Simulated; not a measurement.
**SnS: response to strain**

Aim: deform SnS (zz strain of -1 %) and compute stress, forces and field gradients with LAPW, PAW and all-electron datasets made for the crystal.

Program: an electronic-structure code. Level of theory: DFT PBEsol, scalar-relativistic. These are calculated values, not measurements.

### 1 The structure to begin with

It takes space group Fm-3m (No. 225, cubic). Conventional cell: a = 5.800 Å, b = 5.800 Å, c = 5.800 Å, α = 90.00°, β = 90.00°, γ = 90.00°. Sn (site symmetry m-3m) is surrounded by 6 S at 2.90 Å. S (site symmetry m-3m) has 6 Sn at 2.90 Å as nearest neighbours.

Structure file:

```
CELL_PARAMETERS angstrom
0.00000 2.90000 2.90000
2.90000 0.00000 2.90000
2.90000 2.90000 0.00000
ATOMIC_POSITIONS crystal
Sn 0.50000 0.50000 0.50000
S 0.00000 0.00000 0.00000
```

Atoms are numbered in the order of the input: Sn1, S2.

### 2 After the deformation

Space group Fm-3m before, I4/mmm after.

### 3 LAPW, all electrons

File input.yaml:

```yaml
crystal:
  lattice:
    - [0.0, 2.9, 2.871]
    - [2.9, 0.0, 2.871]
    - [2.9, 2.9, 0.0]
  atoms:
    - { symbol: Sn, position: [0.5, 0.5, 0.5] }
    - { symbol: S, position: [0.0, 0.0, 0.0] }
kpoints:
  mp_grid: { grid: [9, 9, 9] }
  band_path:
    path:
      - [0.0, 0.0, 0.0]
      - [0.0, 0.5, 0.5]
      - [0.25, 0.75, 0.5]
      - [0.0, 0.5, 0.0]
      - [0.0, 0.0, 0.0]
      - [0.5, 0.5, 0.0]
      - [0.3775380063, 0.6224619937, 0.0]
      - [-0.3775380063, 0.3775380063, 0.0]
      - [0.0, 0.0, 0.0]
    npoints: 5
scf:
  occupations: { method: fermi_dirac, width: 0.03 }
hamiltonian:
  xc: pbesol
  pseudopotentials: { kind: all_electron, lapw: { basis_error: 0.0005 } }
output:
  forces: true
  stress: true
  eigenvalues: true
```

Launch:

```bash
> dft run input.yaml --threads 1 --pin off --max-ram 3072MiB --backend cpu --events-out ev --progress --plain --runs-dir out
```

Output, cut to the lines that bear on the results:

```text
LAPW: plane waves up to 7.255 Å⁻¹, error target 5.0e-4 eV per atom; small_component_spin mean_spin; S in spheres of 1.279 Å, 14 of its electrons in bands, Dirac shells []; Sn in spheres of 1.592 Å, 22 of its electrons in bands, Dirac shells []
[...]
Pseudopotentials: kind: all_electron
Pseudopotential: Sn, LAPW, valence charge 22, Koelling and Harmon's equation, gaussian nucleus
Pseudopotential: S, LAPW, valence charge 14, Koelling and Harmon's equation, gaussian nucleus
Functional definition: PBEsol
[...]
Crystal: 2 atoms, lattice volume = 48.290 Å³
Basis set: ecut = 200.55447948988424 eV, 331 PW (Γ), exchange–correlation at level 2
Bands: 22, of which v1, the nominal top of the filled ones, is band 18 counted from 1 (17 counted from 0)
Symmetry: 16 space group operations
Space group: I4/mmm (ITA 139), of the structure as read, at distance tolerance 3.6e-5 Å
k-points: 75 of 729
[...]
SCF iter   1: F=—  HF=-178861.721000 eV  |F-HF|=—  |Δ(HF+E_count)|=         —  Δρ=2.85e-2  dr2=8.44e-1  ethr=2.34e-3  ⟨swp⟩=2.0  Hψ=10840  notcnv=0
[...]
SCF iter   7: F=-178861.428131 eV  HF=-178861.428131 eV  |F-HF|=3.96e-9  |Δ(HF+E_count)|=   3.22e-8  Δρ=3.55e-6  dr2=6.16e-9  ethr=1.48e-9  ⟨swp⟩=2.0  Hψ=4951  notcnv=0
[...]
NSCF: frozen V_eff on 41 k-points
SCF converged after 7 iterations
Free energy (F): -178861.428131 eV
[...]
E sigma→0 (E₀):  -178861.428131 eV
Entropy (-TS):   -0.000001 eV (-0.000 meV/atom)
Fermi energy:    10.903965 eV
[...]
--- Forces (eV/Å), atoms counted from 1 ---
  atom   1  Sn    -0.00000000     0.00000000     0.00000000
  atom   2  S      0.00000000     0.00000000     0.00000000
[...]
--- Stress (GPa, compression-positive) ---
       -1.542422       0.000000      -0.000000
        0.000000      -1.542422      -0.000000
       -0.000000      -0.000000      -0.246222
  P = ⅓ Tr σ = -1.1104 GPa (-11.104 kbar)
--- Band table (eV; the first three rows and the last of 75) ---
  k-point 0: bands = ["-194.7794", "-139.8403", "-139.8403", "-139.8402", "-118.7070", "-74.5445", "-74.5445", "-74.5401", "-10.8672", "-10.8655", "-10.8655", "-10.8622", "-10.8587", "-3.3994", "5.8689", "8.0041", "8.0964", "8.0964", "15.4327", "15.4327", "15.6751", "16.4933"]
[...]
```

Wall time 11 s (1 thread of Intel Xeon Platinum 8488C (Sapphire Rapids), shared host); peak memory 0.42 GiB.

This run gives: pressure -1.11 GPa; gap 0.42 eV.

### 4 PAW with frozen cores

File input.yaml:

```yaml
crystal:
  lattice:
    - [0.0, 2.9, 2.871]
    - [2.9, 0.0, 2.871]
    - [2.9, 2.9, 0.0]
  atoms:
    - { symbol: Sn, position: [0.5, 0.5, 0.5] }
    - { symbol: S, position: [0.0, 0.0, 0.0] }
kpoints:
  mp_grid: { grid: [9, 9, 9] }
scf:
  occupations: { method: fermi_dirac, width: 0.03 }
hamiltonian:
  xc: pbesol
  pseudopotentials: { kind: paw }
output:
  forces: true
  stress: true
  eigenvalues: true
  efg: { contact_densities: true }
  write_density: true
  write_potential: true
  elf: true
  volumetric_format: npy
```

Launch:

```bash
> dft run input.yaml --threads 1 --pin off --max-ram 3072MiB --backend cpu --events-out ev --progress --plain --runs-dir out
```

Output, cut to the lines that bear on the results:

```text
Sn: output.efg is read without spin–orbit coupling, which moves field gradients at and beside such atoms by some per cent and up to a factor of two; PAW files take it under magnetization.noncollinear and magnetization.spin_orbit
[...]
Pseudopotentials: kind: paw
Pseudopotential: Sn, paw, valence charge 14, recommended cutoff 420 eV (normal)
Pseudopotential: S, paw, valence charge 6, recommended cutoff 420 eV (normal)
[... 1 set-up line as earlier in the session ...]
[...]
Crystal: 2 atoms, lattice volume = 48.290 Å³
Basis set: ecut = 420 eV, 941 PW (Γ), exchange–correlation on 60×60×60 points (8 copies of the dense FFT grid, shifted against one another)
Bands: 14, of which v1, the nominal top of the filled ones, is band 10 counted from 1 (9 counted from 0)
[... 2 set-up lines as earlier in the session ...]
k-points: 75 of 729
[...]
--- Forces (eV/Å), atoms counted from 1 ---
  atom   1  Sn     0.00000000     0.00000000    -0.00000000
  atom   2  S      0.00000000     0.00000000     0.00000000
[...]
--- Stress (GPa, compression-positive) ---
       -1.549255       0.000000       0.000000
        0.000000      -1.549255      -0.000000
       -0.000000      -0.000000      -0.252436
  P = ⅓ Tr σ = -1.1170 GPa (-11.170 kbar)
--- PAW observables at the nuclei: V_zz in 10²¹ V/m², potentials from the cell's mean, atoms counted from 1 ---
  atom   1  Sn V_zz =    -1.400567   η = 0.0000   by run symmetry: allowed
            electrostatic potential = -8171.273486 V   contact ρ = 1234705.436056 e/Å³
  atom   2  S  V_zz =    -0.084229   η = 0.0000   by run symmetry: allowed
            electrostatic potential = -1635.059123 V   contact ρ = 19705.149184 e/Å³
--- Band table (eV; the first three rows and the last of 75) ---
  k-point 0: bands = ["-12.8710", "-12.8689", "-12.8689", "-12.8660", "-12.8619", "-5.4025", "3.8653", "6.0018", "6.0940", "6.0940", "13.4295", "13.4295", "13.6722", "14.4906"]
[...]
```

It took 4 s on 1 thread of Intel Xeon Platinum 8488C (Sapphire Rapids), shared host; peak memory 0.44 GiB.

In short: pressure -1.12 GPa; gap on the k mesh 0.63 eV (an odd mesh misses the zone boundary); Vzz Sn1 -1.40 (η = 0.00), S2 -0.08 (η = 0.00) (10²¹ V/m²).

The fields are shown in the conventional cell of this run's space group, carried over from its grid by interpolation.

Density in a lattice plane of the grid's cell (edges 4.10 and 5.74 Å, at 0.000 of the third edge), which holds Sn and S.

Values in e/Å³, 12 rows by 8 columns:
```
 1.02  0.97  0.34  0.09  0.05  0.09  0.34  0.97
 0.61  0.41  0.15  0.05  0.03  0.05  0.15  0.41
 0.26  0.19  0.08  0.04  0.02  0.04  0.08  0.19
 0.62  0.37  0.13  0.05  0.03  0.05  0.13  0.37
 6.00  2.16  0.31  0.08  0.05  0.08  0.31  2.16
15.02  5.15  0.49  0.10  0.06  0.10  0.49  5.15
 6.00  2.16  0.31  0.08  0.05  0.08  0.31  2.16
 0.62  0.37  0.13  0.05  0.03  0.05  0.13  0.37
 0.26  0.19  0.08  0.04  0.02  0.04  0.08  0.19
 0.61  0.41  0.15  0.05  0.03  0.05  0.15  0.41
 1.02  0.97  0.34  0.09  0.05  0.09  0.34  0.97
-0.02  1.06  0.48  0.12  0.06  0.12  0.48  1.06
```
Columns run along the first of these edges and rows up along the second, over one cell in 8 and 12 even steps from the bottom left corner. Atoms in the plane (fractional): Sn at (0.00, 0.50), S at (0.00, 0.00).

ELF in the same plane.

Ten even steps from ' ' (0.01) to '@' (0.85):
```
::==%%@@@@%%++::      ::++%%@@@@%%==
@@@@@@@@@@##==..      ..==##@@@@@@@@
@@@@@@%%##++::..      ..::++##%%@@@@
%%####++==::..          ..::==++####
====----::..              ..::----==
--------::..              ..::------
----------::..          ..::--------
..::--==----::..      ..::----==--::
    ..--==--::..      ..::--==--..  
      ::==--::..      ..::--==::    
    ..--==--::..      ..::--==--..  
..::--==----::..      ..::----==--::
----------::..          ..::--------
--------::..              ..::------
====----::..              ..::----==
%%####++==::..          ..::==++####
@@@@@@%%##++::..      ..::++##%%@@@@
@@@@@@@@@@##==..      ..==##@@@@@@@@
::==%%@@@@%%++::      ::++%%@@@@%%==
  ..**@@@@%%++::..  ..::++%%@@@@**..
```
Columns run along the first of these edges and rows up along the second, over one cell in 18 and 20 even steps from the bottom left corner. Atoms in the plane (fractional): Sn at (0.00, 0.50), S at (0.00, 0.00).

Both are smooth fields of the valence electrons: close to the nuclei they are not physical.

The highest ELF values outside the cores: 0.86 in the shell around S, 0.8 Å from S.

### 5 All-electron PAW on datasets made for the crystal

Changes to input.yaml since step 4:

```diff
@@ -14,3 +14,3 @@
   xc: pbesol
-  pseudopotentials: { kind: paw }
+  pseudopotentials: { kind: all_electron, datasets: crystal }
 output:
@@ -20,5 +20 @@
   efg: { contact_densities: true }
-  write_density: true
-  write_potential: true
-  elf: true
-  volumetric_format: npy
```

Launch:

```bash
> dft run input.yaml --threads 1 --pin off --max-ram 3072MiB --backend cpu --events-out ev --progress --plain --runs-dir out
```

Output, cut to the lines that bear on the results:

```text
[...]
Sn: output.efg is read without spin–orbit coupling, which moves field gradients at and beside such atoms by some per cent and up to a factor of two; PAW files take it under magnetization.noncollinear and magnetization.spin_orbit
[...]
[... 1 set-up line as earlier in the session ...]
Pseudopotential: Sn, paw, valence charge 14, recommended cutoff 260 eV (normal), Koelling and Harmon's equation, gaussian nucleus
Pseudopotential: S, paw, valence charge 6, recommended cutoff 260 eV (normal), Koelling and Harmon's equation, gaussian nucleus
[... 1 set-up line as earlier in the session ...]
[...]
Crystal: 2 atoms, lattice volume = 48.290 Å³
Basis set: ecut = 260 eV, 459 PW (Γ), exchange–correlation on 48×48×48 points (8 copies of the dense FFT grid, shifted against one another)
Bands: 14, of which v1, the nominal top of the filled ones, is band 10 counted from 1 (9 counted from 0)
[... 1 set-up line as earlier in the session ...]
[...]
--- Forces (eV/Å), atoms counted from 1 ---
  atom   1  Sn    -0.00000000    -0.00000000    -0.00000000
  atom   2  S      0.00000000     0.00000000    -0.00000000
[...]
--- Stress (GPa, compression-positive) ---
       -1.542504       0.000000      -0.000000
        0.000000      -1.542504      -0.000000
       -0.000000      -0.000000      -0.246280
  P = ⅓ Tr σ = -1.1104 GPa (-11.104 kbar)
--- PAW observables at the nuclei: V_zz in 10²¹ V/m², potentials from the cell's mean, atoms counted from 1 ---
  atom   1  Sn V_zz =    -1.441006   η = 0.0000   by run symmetry: allowed
            electrostatic potential = -8169.325552 V   contact ρ = 1234605.192484 e/Å³
  atom   2  S  V_zz =    -0.082489   η = 0.0000   by run symmetry: allowed
            electrostatic potential = -1633.630337 V   contact ρ = 19723.092223 e/Å³
--- Band table (eV; the first three rows and the last of 75) ---
  k-point 0: bands = ["-10.8670", "-10.8654", "-10.8654", "-10.8623", "-10.8589", "-3.3994", "5.8690", "8.0041", "8.0964", "8.0964", "15.4328", "15.4328"]
[...]
```

Run time: 6.5 s. Hardware: 1 thread of Intel Xeon Platinum 8488C (Sapphire Rapids), shared host; peak memory 0.49 GiB.

In short: pressure -1.11 GPa; gap on the k mesh 0.63 eV (an odd mesh misses the zone boundary); Vzz Sn1 -1.44 (η = 0.00), S2 -0.08 (η = 0.00) (10²¹ V/m²).

### 6 Side by side

Stress (GPa, compression positive):

```tsv
method	xx	yy	zz	yz	xz	xy
LAPW	-1.54	-1.54	-0.25	0.00	0.00	0.00
PAW	-1.55	-1.55	-0.25	0.00	0.00	0.00
crystal datasets	-1.54	-1.54	-0.25	0.00	0.00	0.00
```

| method | pressure (GPa) | gap on the k mesh (eV) | Vzz Sn1 (10²¹ V/m²) | Vzz S2 (10²¹ V/m²) | SCF cycles, all passes |
| --- | --- | --- | --- | --- | --- |
| LAPW | -1.11 | 0.63 | – | – | 7 |
| PAW | -1.12 | 0.63 | -1.40 | -0.08 | 6 |
| crystal datasets | -1.11 | 0.63 | -1.44 | -0.08 | 8 |

### 7 Outcome

```
                                 quantity                                              value
                                 pressure  LAPW -1.11, PAW -1.12, crystal datasets -1.11 GPa
largest shear or deviatoric stress (LAPW)                                           0.86 GPa
```

**Reading.** The largest part of the stress beyond the pressure is 0.86 GPa in size, in the zz component; the atoms are carried along and not relaxed. No run of the undeformed cell stands beside it, so the pressure holds what the given cell had before the change. PAW: stress within 0.01 GPa of LAPW. Crystal datasets: stress within 0.01 GPa of LAPW.
